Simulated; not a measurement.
# CH7ClSSi2: single points with varied inputs, part 2 of 2

Gaussian basis; the settings change from run to run.

## Step 8: B2PLYP/ANO-RCC-VTZP

Set apart from the defaults: atoms shaken by 0.15 Å.

The input, in.yaml:

```yaml
crystal:
  periodic: [false, false, false]
  atoms:
    - {symbol: C, position_ang: [0.786756, 2.234438, 0.645459]}
    - {symbol: Si, position_ang: [-0.050576, 0.824754, 0.052678]}
    - {symbol: S, position_ang: [0.866132, -0.875411, 0.360809]}
    - {symbol: Si, position_ang: [-0.343241, -2.419919, -0.262952]}
    - {symbol: Cl, position_ang: [-1.819042, -2.966466, 0.784259]}
    - {symbol: H, position_ang: [1.687286, 2.362861, 0.097557]}
    - {symbol: H, position_ang: [0.347698, 3.054188, 0.523822]}
    - {symbol: H, position_ang: [1.033791, 1.805686, 1.348614]}
    - {symbol: H, position_ang: [-0.292580, 0.925324, -1.579064]}
    - {symbol: H, position_ang: [-1.797948, 0.609079, 0.538670]}
    - {symbol: H, position_ang: [-0.007920, -3.894092, -1.074084]}
    - {symbol: H, position_ang: [-1.169003, -1.936848, -2.021012]}
basis:
  gaussian: {orbitals: ANO-RCC-VTZP}
hamiltonian: {xc: {name: B2PLYP}}
```

Command:

```console
> dft run in.yaml --threads 4 --pin off --events-out ev --progress --plain --max-ram 10444MiB
```

The log of the run:

```text
Functional definition: B2PLYP
  name "B2PLYP"
  cite "Grimme, J. Chem. Phys. 124, 034108 (2006) doi:10.1063/1.2148954"
  cite "Becke, Phys. Rev. A 38, 3098 (1988) doi:10.1103/PhysRevA.38.3098"
  cite "Lee, Yang & Parr, Phys. Rev. B 37, 785 (1988) doi:10.1103/PhysRevB.37.785"
  parameter a = 0.53
  parameter c = 0.27
  exchange = (1 - a)*b88_x + a*exact_x
  correlation = (1 - c)*lyp_c + c*(mp2_os + mp2_ss)
1557 factors; integrals over basis functions are off by at most 8.9e-4 eV
mean field evaluation 1: about -40337.1758 eV, gradient 5.0e1 eV
mean field evaluation 2: about -40337.7040 eV, gradient 4.9e1 eV
mean field evaluation 4: about -40342.8452 eV, gradient 3.9e0 eV
mean field evaluation 8: about -40342.9084 eV, gradient 4.2e-1 eV
mean field evaluation 16: about -40342.9089 eV, gradient 1.4e-4 eV
mean field -40342.90893857 eV, -1482.5745580867 hartree, gradient 7.6e-6 eV, S^2 0.000000; 0 other end points of the search recorded, 0 dependent functions left out
21 core orbitals not correlated: weight in the atoms' cores, before any rotation towards them, 1.000 or more for the frozen orbitals, at most 0.000 for the correlated occupied ones
reference -40342.90917375 eV, -1482.5745667292 hartree; 16, 16 occupied and 227, 227 virtual orbitals, 1557 factors
second order -26.96044752 eV of doubles, -0.00000000 eV of singles
Total energy: -40350.18849458 eV, -1482.8420768356 hartree
Relativity: scalar
```

Wall time 20 s (4 threads of Arm Neoverse V1, shared host); peak memory 0.97 GiB.

## Step 9: wB97X/STO-3G

This run has charge -1, multiplicity 2, coordinates scaled by 1.25, density fitting with cc-pVTZ-jkfit, high accuracy.

The input, in.yaml:

```yaml
crystal:
  periodic: [false, false, false]
  atoms:
    - {symbol: C, position_ang: [1.110829, 2.692923, 0.796271]}
    - {symbol: Si, position_ang: [-0.177353, 0.951509, -0.052989]}
    - {symbol: S, position_ang: [1.269626, -1.303254, 0.214411]}
    - {symbol: Si, position_ang: [-0.520722, -3.031017, -0.679962]}
    - {symbol: Cl, position_ang: [-2.351298, -3.536754, 1.050337]}
    - {symbol: H, position_ang: [2.287544, 2.802662, 0.113555]}
    - {symbol: H, position_ang: [0.433900, 3.873829, 0.679161]}
    - {symbol: H, position_ang: [1.392767, 2.487418, 2.115591]}
    - {symbol: H, position_ang: [-0.565602, 1.205220, -1.852153]}
    - {symbol: H, position_ang: [-1.775904, 0.767454, 0.873369]}
    - {symbol: H, position_ang: [0.371854, -4.609457, -1.034965]}
    - {symbol: H, position_ang: [-1.379264, -2.369411, -2.180251]}
basis:
  gaussian: {orbitals: STO-3G, fitting: {mean_field: cc-pVTZ-jkfit}}
total_charge: -1
magnetization: {spin_polarized: true, initial_magnetization: 1}
hamiltonian: {xc: {name: wB97X}}
accuracy: high
output: {forces: true}
```

Launched as before.

The log of the run:

```text
Functional definition: wB97X
  name "wB97X"
  cite "Chai & Head-Gordon, J. Chem. Phys. 128, 084106 (2008) doi:10.1063/1.2834918"
  cite "Becke, J. Chem. Phys. 107, 8554 (1997) doi:10.1063/1.475007"
  parameter omega = 0.3/bohr
  parameter cx = 0.157706
  parameter cx1 = 0.726479
  parameter cx2 = 1.04760
  parameter cx3 = -5.70635
  parameter cx4 = 13.2794
  parameter css1 = -4.33879
  parameter css2 = 18.2308
  parameter css3 = -31.7430
  parameter css4 = 17.2901
  parameter cos1 = 2.37031
  parameter cos2 = -11.3995
  parameter cos3 = 6.58405
  parameter cos4 = -3.78132
  # The coefficients of nought are those of the uniform gas.
  exchange = spin_sum(e_x_unif_sr(omega)*poly(b97_u_x, 1 - cx, cx1, cx2, cx3, cx4)) + cx*exact_x_sr(omega)
      + exact_x_lr(omega)
  correlation = spin_sum(e_c_pw_same_spin*poly(b97_u_same, 1, css1, css2, css3, css4))
      + integral(e_c_pw_opposite_spin*poly(b97_u_opposite, 1, cos1, cos2, cos3, cos4))
773 factors; integrals over basis functions are off by at most 9.0e-4 eV
773 factors; integrals over basis functions are off by at most 2.7e-9 eV
mean field evaluation 1: about -39791.5734 eV, gradient 2.5e1 eV
mean field evaluation 2: about -39793.8561 eV, gradient 2.4e1 eV
mean field evaluation 4: about -39798.7949 eV, gradient 1.1e0 eV
mean field evaluation 8: about -39798.8267 eV, gradient 1.1e-1 eV
mean field evaluation 16: about -39798.8286 eV, gradient 4.9e-3 eV
mean field evaluation 32: about -39798.8286 eV, gradient 9.1e-6 eV
mean field -39798.82863878 eV, -1462.5799758601 hartree, gradient 7.6e-8 eV, S^2 0.785823; 6 other end points of the search recorded, 0 dependent functions left out
the calculation of the forces begins
reference -39798.82863577 eV, -1462.5799757496 hartree; 38, 37 occupied and 10, 11 virtual orbitals, 773 factors
Total energy: -39798.82863577 eV, -1462.5799757496 hartree
Atom 0 at     1.110829     2.692923     0.796271 Å, force     0.133114     0.936478     0.201354 eV/Å
Atom 1 at    -0.177353     0.951509    -0.052989 Å, force     0.327813    -1.397596    -0.019783 eV/Å
Atom 2 at     1.269626    -1.303254     0.214411 Å, force    -3.756458     2.673548    -1.413914 eV/Å
Atom 3 at    -0.520722    -3.031017    -0.679962 Å, force     0.332497    -0.164507    -0.855016 eV/Å
Atom 4 at    -2.351298    -3.536754     1.050337 Å, force     1.015043     0.067269    -1.325891 eV/Å
Atom 5 at     2.287544     2.802662     0.113555 Å, force    -4.964192    -0.383549     2.962251 eV/Å
Atom 6 at     0.433900     3.873829     0.679161 Å, force     3.024323    -4.814340     0.594246 eV/Å
Atom 7 at     1.392767     2.487418     2.115591 Å, force    -1.143314     0.960523    -5.611730 eV/Å
Atom 8 at    -0.565602     1.205220    -1.852153 Å, force     0.931883    -0.283335     4.832818 eV/Å
Atom 9 at    -1.775904     0.767454     0.873369 Å, force     4.226930     0.909866    -2.513764 eV/Å
Atom 10 at     0.371854    -4.609457    -1.034965 Å, force    -2.094941     3.327228     0.250947 eV/Å
Atom 11 at    -1.379264    -2.369411    -2.180251 Å, force     1.967303    -1.831585     2.898481 eV/Å
Dipole moment:     0.709271     1.063172    -0.273217 e Å
```

Wall time 21 s (4 threads of Arm Neoverse V1, shared host); peak memory 0.97 GiB.

Largest force 5.807 eV/Å, ⟨S²⟩ 0.786.

## Step 10: revPBE0/pcseg-2

Set apart from the defaults: unrestricted orbitals, a point charge of 2.00 e beside it, D4 dispersion.

The input, in.yaml:

```yaml
crystal:
  periodic: [false, false, false]
  atoms:
    - {symbol: C, position_ang: [0.888664, 2.154339, 0.637017]}
    - {symbol: Si, position_ang: [-0.141882, 0.761207, -0.042391]}
    - {symbol: S, position_ang: [1.015701, -1.042603, 0.171529]}
    - {symbol: Si, position_ang: [-0.416578, -2.424814, -0.543970]}
    - {symbol: Cl, position_ang: [-1.881039, -2.829403, 0.840270]}
    - {symbol: H, position_ang: [1.830035, 2.242130, 0.090844]}
    - {symbol: H, position_ang: [0.347120, 3.099064, 0.543329]}
    - {symbol: H, position_ang: [1.114213, 1.989934, 1.692473]}
    - {symbol: H, position_ang: [-0.452482, 0.964176, -1.481723]}
    - {symbol: H, position_ang: [-1.420723, 0.613964, 0.698695]}
    - {symbol: H, position_ang: [0.297484, -3.687566, -0.827972]}
    - {symbol: H, position_ang: [-1.103412, -1.895529, -1.744201]}
basis:
  gaussian: {orbitals: pcseg-2, point_charges: [{charge: 2.00, position_ang: [4.339, -0.642, -0.808]}]}
magnetization: {spin_polarized: true, initial_magnetization: 0}
hamiltonian: {xc: {name: revPBE0}, dispersion: d4}
```

Same command.

The log of the run:

```text
Functional definition: revPBE0
  name "revPBE0"
  cite "Zhang & Yang, Phys. Rev. Lett. 80, 890 (1998) doi:10.1103/PhysRevLett.80.890"
  cite "Adamo & Barone, J. Chem. Phys. 110, 6158 (1999) doi:10.1063/1.478522"
  cite "Perdew, Burke & Ernzerhof, Phys. Rev. Lett. 77, 3865 (1996) doi:10.1103/PhysRevLett.77.3865"
  parameter a = 0.25
  parameter kappa = 1.245
  parameter beta = 0.06672455060314922
  exchange = (1 - a)*pbe_x(kappa = kappa, mu = beta*pi^2/3) + a*exact_x
  correlation = pbe_c(beta = beta)
1666 factors; their error is unknown
mean field evaluation 1: about -40257.9342 eV, gradient 3.6e1 eV
mean field evaluation 2: about -40256.0856 eV, gradient 3.8e1 eV
mean field evaluation 4: about -40263.9247 eV, gradient 1.5e0 eV
mean field evaluation 8: about -40263.9372 eV, gradient 9.4e-2 eV
mean field evaluation 16: about -40264.1215 eV, gradient 6.2e-5 eV
mean field -40264.12153400 eV, -1479.6791743726 hartree, gradient 6.2e-5 eV, S^2 0.000000; 0 other end points of the search recorded, 0 dependent functions left out
reference -40264.12159054 eV, -1479.6791764504 hartree; 37, 37 occupied and 227, 227 virtual orbitals, 1666 factors
Total energy: -40264.93422755 eV, -1479.7090403100 hartree
```

Run time: 9 s. Hardware: 4 threads of Arm Neoverse V1, shared host; peak memory 1.1 GiB.

⟨S²⟩ 0.000.

## Step 11: The runs in one table

```csv
level,charge,multiplicity,geometry,functions,energy (eV),time
PBE0/x2c-TZVPPall,0,1,relaxed,297,-40355.239,8.5 s
B2PLYP/cc-pVDZ,-1,2,relaxed,121,-40248.958,28 s
revPBE0/def2-mTZVPP,0,1,relaxed,162,-40261.645,4.1 s
HSE06/cc-pVTZ-DK,-1,2,shaken,264,-40352.817,45 s
LC-wPBE/def2-TZVPD,0,1,scaled,278,-40256.547,12 s
wB97/def2-TZVPD,0,1,"relaxed, point charge",278,-40269.387,17 s
B2PLYP/ANO-RCC-VTZP,0,1,shaken,264,-40350.188,20 s
wB97X/STO-3G,-1,2,scaled,48,-39798.829,21 s
revPBE0/pcseg-2,0,1,"relaxed, point charge",264,-40264.934,9 s
```

## Step 12: Results

What follows sums up all 2 parts.

```
                                         quantity                       value
                                             runs                           9
                                         quickest  revPBE0/def2-mTZVPP, 4.1 s
                                          slowest      HSE06/cc-pVTZ-DK, 45 s
spread of total energies, same state and geometry                     93.6 eV
```

What this shows: Run time spans a factor of 11, from revPBE0/def2-mTZVPP to HSE06/cc-pVTZ-DK. The jobs differ in tasks and options as well as level. The totals spread over 94 eV; they can't be compared across methods or bases. Some of these runs are scalar-relativistic and others not, which shifts the totals of all-electron atoms past neon by several eV an atom and more; core potentials, where a basis has them, take the core out of the total altogether. At the PBE0-D4/def2-TZVP geometry and in the same state, the sound runs without point charges leave forces up to 0.03 eV/Å (PBE0/x2c-TZVPPall), against 2.1 eV/Å where the atoms were moved.
